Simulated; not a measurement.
# Es³⁺ in [Rn] 5f10: an all-electron calculation

What are the levels of the einsteinium ion Es3+, how large are its shells, and how does its energy divide?

Program: a radial shooting solver on a logarithmic mesh, Libxc functionals. Level of theory: scalar-relativistic Kohn-Sham, BP86, spin-polarised, spherical densities, finite nucleus; open shells are filled with parallel spins first. These are calculated values, not measurements, unless marked.

## Step 1: Starting point

```
element            : einsteinium (Z = 99)
charge             : +3
electrons          : 96
configuration      : [Rn] 5f10
nuclear rms radius : 5.8505 fm
```

The outer shells:

Es³⁺
```
[Rn] core
5f [↑↓][↑↓][↑↓][↑ ][↑ ][↑ ][↑ ]
```

In the logs a row gives level, spin channel, occupation and eigenvalue; Etot, Ekin, Encl (electron-nucleus), Eh (Hartree) and Exc are energies, all in hartree; err is the last residual, it the number of iterations.

## Step 2: Self-consistent calculation

Settings of this run:

```text
Z 99
configuration [Rn] 5f10 7s0 6d0
relativity scalar-relativistic
functional b88,p86
spin polarised
nucleus finite rms 5.8505 fm
c 137.035999084
```

Started as:

```
python run_ks.py task.json out
```

The same process makes all the runs of this session.

What it wrote:

```text
1s      1   1.0000       -5109.28687823
2s      1   1.0000        -984.17161501
2p      1   3.0000        -795.09929206
3s      1   1.0000        -255.03754529
3p      1   3.0000        -203.42055075
3d      1   5.0000        -163.52964463
4s      1   1.0000         -68.47010978
4p      1   3.0000         -51.65608132
4d      1   5.0000         -36.46439007
4f      1   7.0000         -21.00897167
5s      1   1.0000         -16.53174079
5p      1   3.0000         -11.16246639
5d      1   5.0000          -5.99095603
5f      1   7.0000          -1.28637341
6s      1   1.0000          -3.23151595
6p      1   3.0000          -1.94917568
7s      1   0.0000          -0.88562616
6d      1   0.0000          -0.87192122
1s      2   1.0000       -5109.28692959
2s      2   1.0000        -984.17093949
2p      2   3.0000        -795.09858966
3s      2   1.0000        -255.01699496
3p      2   3.0000        -203.39870420
3d      2   5.0000        -163.51236713
4s      2   1.0000         -68.45711010
4p      2   3.0000         -51.64537065
4d      2   5.0000         -36.45238281
4f      2   7.0000         -20.98959676
5s      2   1.0000         -16.47056775
5p      2   3.0000         -11.08443878
5d      2   5.0000          -5.90080383
5f      2   3.0000          -1.20016852
6s      2   1.0000          -3.15501992
6p      2   3.0000          -1.89525705
7s      2   0.0000          -0.87173069
6d      2   0.0000          -0.84738205
Etot -33796.04204118758
Ekin 41068.87901091411
Encl -86667.12187449555
Eh 12344.466478322596
Exc -542.2656559287357
err 9.154283607721556e-09
it 16
```

Residual by iteration: 2.7e+01, 1.3e+01, 1.6e+00, 1.4e+00, 3.7e-01, 7.6e-02, 4.0e-03, 4.7e-03, 3.5e-04, 2.5e-04, 1.0e-04, 6.2e-06, 6.2e-08, 2.4e-08, 9.1e-09, 9.1e-09.

## Step 3: Orbitals and density

Sizes of the orbitals, from the radial functions (bohr):

| level | occupation | energy (eV) | <r> | outermost maximum (interpolated) | 90 % within | nodes |
| --- | --- | --- | --- | --- | --- | --- |
| 1s down | 1 | -139031 | 0.01220 | 0.00706 | 0.0228 | 0 |
| 1s up | 1 | -139031 | 0.01220 | 0.00706 | 0.0228 | 0 |
| 2s up | 1 | -26781 | 0.05115 | 0.0430 | 0.0802 | 1 |
| 2s down | 1 | -26781 | 0.05115 | 0.0430 | 0.0802 | 1 |
| 2p up | 3 | -21636 | 0.04872 | 0.0376 | 0.0799 | 0 |
| 2p down | 3 | -21636 | 0.04872 | 0.0376 | 0.0799 | 0 |
| 3s up | 1 | -6939.9 | 0.1322 | 0.122 | 0.195 | 2 |
| 3s down | 1 | -6939.4 | 0.1322 | 0.122 | 0.194 | 2 |
| 3p up | 3 | -5535.4 | 0.1382 | 0.127 | 0.207 | 1 |
| 3p down | 3 | -5534.8 | 0.1382 | 0.127 | 0.207 | 1 |
| 3d up | 5 | -4449.9 | 0.1262 | 0.104 | 0.195 | 0 |
| 3d down | 5 | -4449.4 | 0.1262 | 0.104 | 0.195 | 0 |
| 4s up | 1 | -1863.2 | 0.2841 | 0.271 | 0.406 | 3 |
| 4s down | 1 | -1862.8 | 0.2841 | 0.271 | 0.406 | 3 |
| 4p up | 3 | -1405.6 | 0.3093 | 0.294 | 0.446 | 2 |
| 4p down | 3 | -1405.3 | 0.3093 | 0.294 | 0.446 | 2 |
| 4d up | 5 | -992.25 | 0.3197 | 0.296 | 0.472 | 1 |
| 4d down | 5 | -991.92 | 0.3197 | 0.296 | 0.471 | 1 |
| 4f up | 7 | -571.68 | 0.3100 | 0.254 | 0.476 | 0 |
| 4f down | 7 | -571.16 | 0.3100 | 0.254 | 0.476 | 0 |
| 5s up | 1 | -449.85 | 0.5781 | 0.553 | 0.814 | 4 |
| 5s down | 1 | -448.19 | 0.5773 | 0.553 | 0.813 | 4 |
| 5p up | 3 | -303.75 | 0.6549 | 0.619 | 0.930 | 3 |
| 5p down | 3 | -301.62 | 0.6539 | 0.618 | 0.928 | 3 |
| 5d up | 5 | -163.02 | 0.7567 | 0.691 | 1.10 | 2 |
| 5d down | 5 | -160.57 | 0.7559 | 0.689 | 1.10 | 2 |
| 6s up | 1 | -87.934 | 1.260 | 1.16 | 1.79 | 5 |
| 6s down | 1 | -85.852 | 1.267 | 1.16 | 1.80 | 5 |
| 6p up | 3 | -53.040 | 1.565 | 1.40 | 2.25 | 4 |
| 6p down | 3 | -51.573 | 1.581 | 1.41 | 2.27 | 4 |
| 5f up | 7 | -35.004 | 1.084 | 0.841 | 1.72 | 1 |
| 5f down | 3 | -32.658 | 1.100 | 0.841 | 1.75 | 1 |
| 7s up | 0 | -24.099 | 2.931 | 2.68 | 4.16 | 6 |
| 6d up | 0 | -23.726 | 2.284 | 1.94 | 3.38 | 3 |
| 7s down | 0 | -23.721 | 2.964 | 2.70 | 4.21 | 6 |
| 6d down | 0 | -23.058 | 2.327 | 1.97 | 3.45 | 3 |

The radial density on a logarithmic grid:

| r (bohr) | 4πr²ρ (e/bohr) |
| --- | --- |
| 0.000590 | 17.00 |
| 0.000946 | 30.67 |
| 0.00150 | 52.27 |
| 0.00241 | 83.67 |
| 0.00384 | 119.2 |
| 0.00610 | 144.2 |
| 0.00978 | 141.2 |
| 0.0156 | 127.5 |
| 0.0249 | 161.9 |
| 0.0397 | 198.6 |
| 0.0631 | 158.9 |
| 0.101 | 192.7 |
| 0.161 | 135.7 |
| 0.256 | 144.6 |
| 0.410 | 68.16 |
| 0.652 | 48.30 |
| 1.05 | 22.98 |
| 1.66 | 8.534 |
| 2.65 | 0.8958 |

Electron localisation function: r (bohr), ELF and a bar.

```
 0.000507  1.00 ##############################
 0.000806  1.00 ##############################
  0.00129  1.00 ##############################
  0.00206  1.00 ##############################
  0.00330  1.00 ##############################
  0.00524  0.98 ##############################
  0.00834  0.89 ###########################
   0.0134  0.45 ##############
   0.0213  0.41 ############
   0.0338  0.74 ######################
   0.0542  0.49 ###############
   0.0862  0.51 ###############
    0.138  0.59 ##################
    0.220  0.49 ###############
    0.350  0.59 ##################
    0.560  0.50 ###############
    0.891  0.50 ###############
     1.42  0.53 ################
     2.27  0.30 #########
     3.61  0.00
```

Radial Coulomb (F) and exchange (G) integrals, eV:

| integral | shells | value |
| --- | --- | --- |
| F0 | 5f, 5f | 22.854 |
| F2 | 5f, 5f | 11.351 |
| F4 | 5f, 5f | 7.414 |
| F6 | 5f, 5f | 5.445 |
| F0 | 5f, 6p | 17.802 |
| F2 | 5f, 6p | 7.757 |
| G2 | 5f, 6p | 4.918 |
| G4 | 5f, 6p | 3.659 |
| F0 | 5f, 6s | 20.648 |
| G3 | 5f, 6s | 6.344 |

X-ray form factor f at sin θ/λ (1/Å): 0.05: 95.12, 0.15: 88.88, 0.25: 79.65, 0.4: 66.58, 0.6: 54.07, 1: 38.72, 1.5: 27.44.

## Step 4: Results

```
                        quantity                     value
                    total energy       -33796.0420 hartree
exchange-correlation share of it                    1.60 %
                            −T/E                    1.2152
          highest occupied level       5f down, -32.658 eV
    most extended occupied level  6p down, <r> = 1.58 bohr
 radius at density 0.001 e/bohr³                 3.32 bohr
    maxima of the radial density                         4
         ionisation energy, NIST       38.8 (semi-emp.) eV
```

The radial density shows 4 maxima for 6 occupied principal shells; where shells overlap, one shows as a shoulder or not at all. −T/E is 1.215: with relativity the kinetic term as defined here no longer equals −E. Minus the highest eigenvalue, 32.658 eV, is 84 % of the tabulated ionisation energy (38.8 eV); the potential of a semilocal functional falls off too fast, so its top eigenvalue is too shallow. Open shells are spherical and high-spin; term and fine-structure splittings are not resolved. Spin-orbit splitting is averaged out at the scalar-relativistic level.

Run time: the run behind this needed 0.4 s on one thread (processor not recorded).
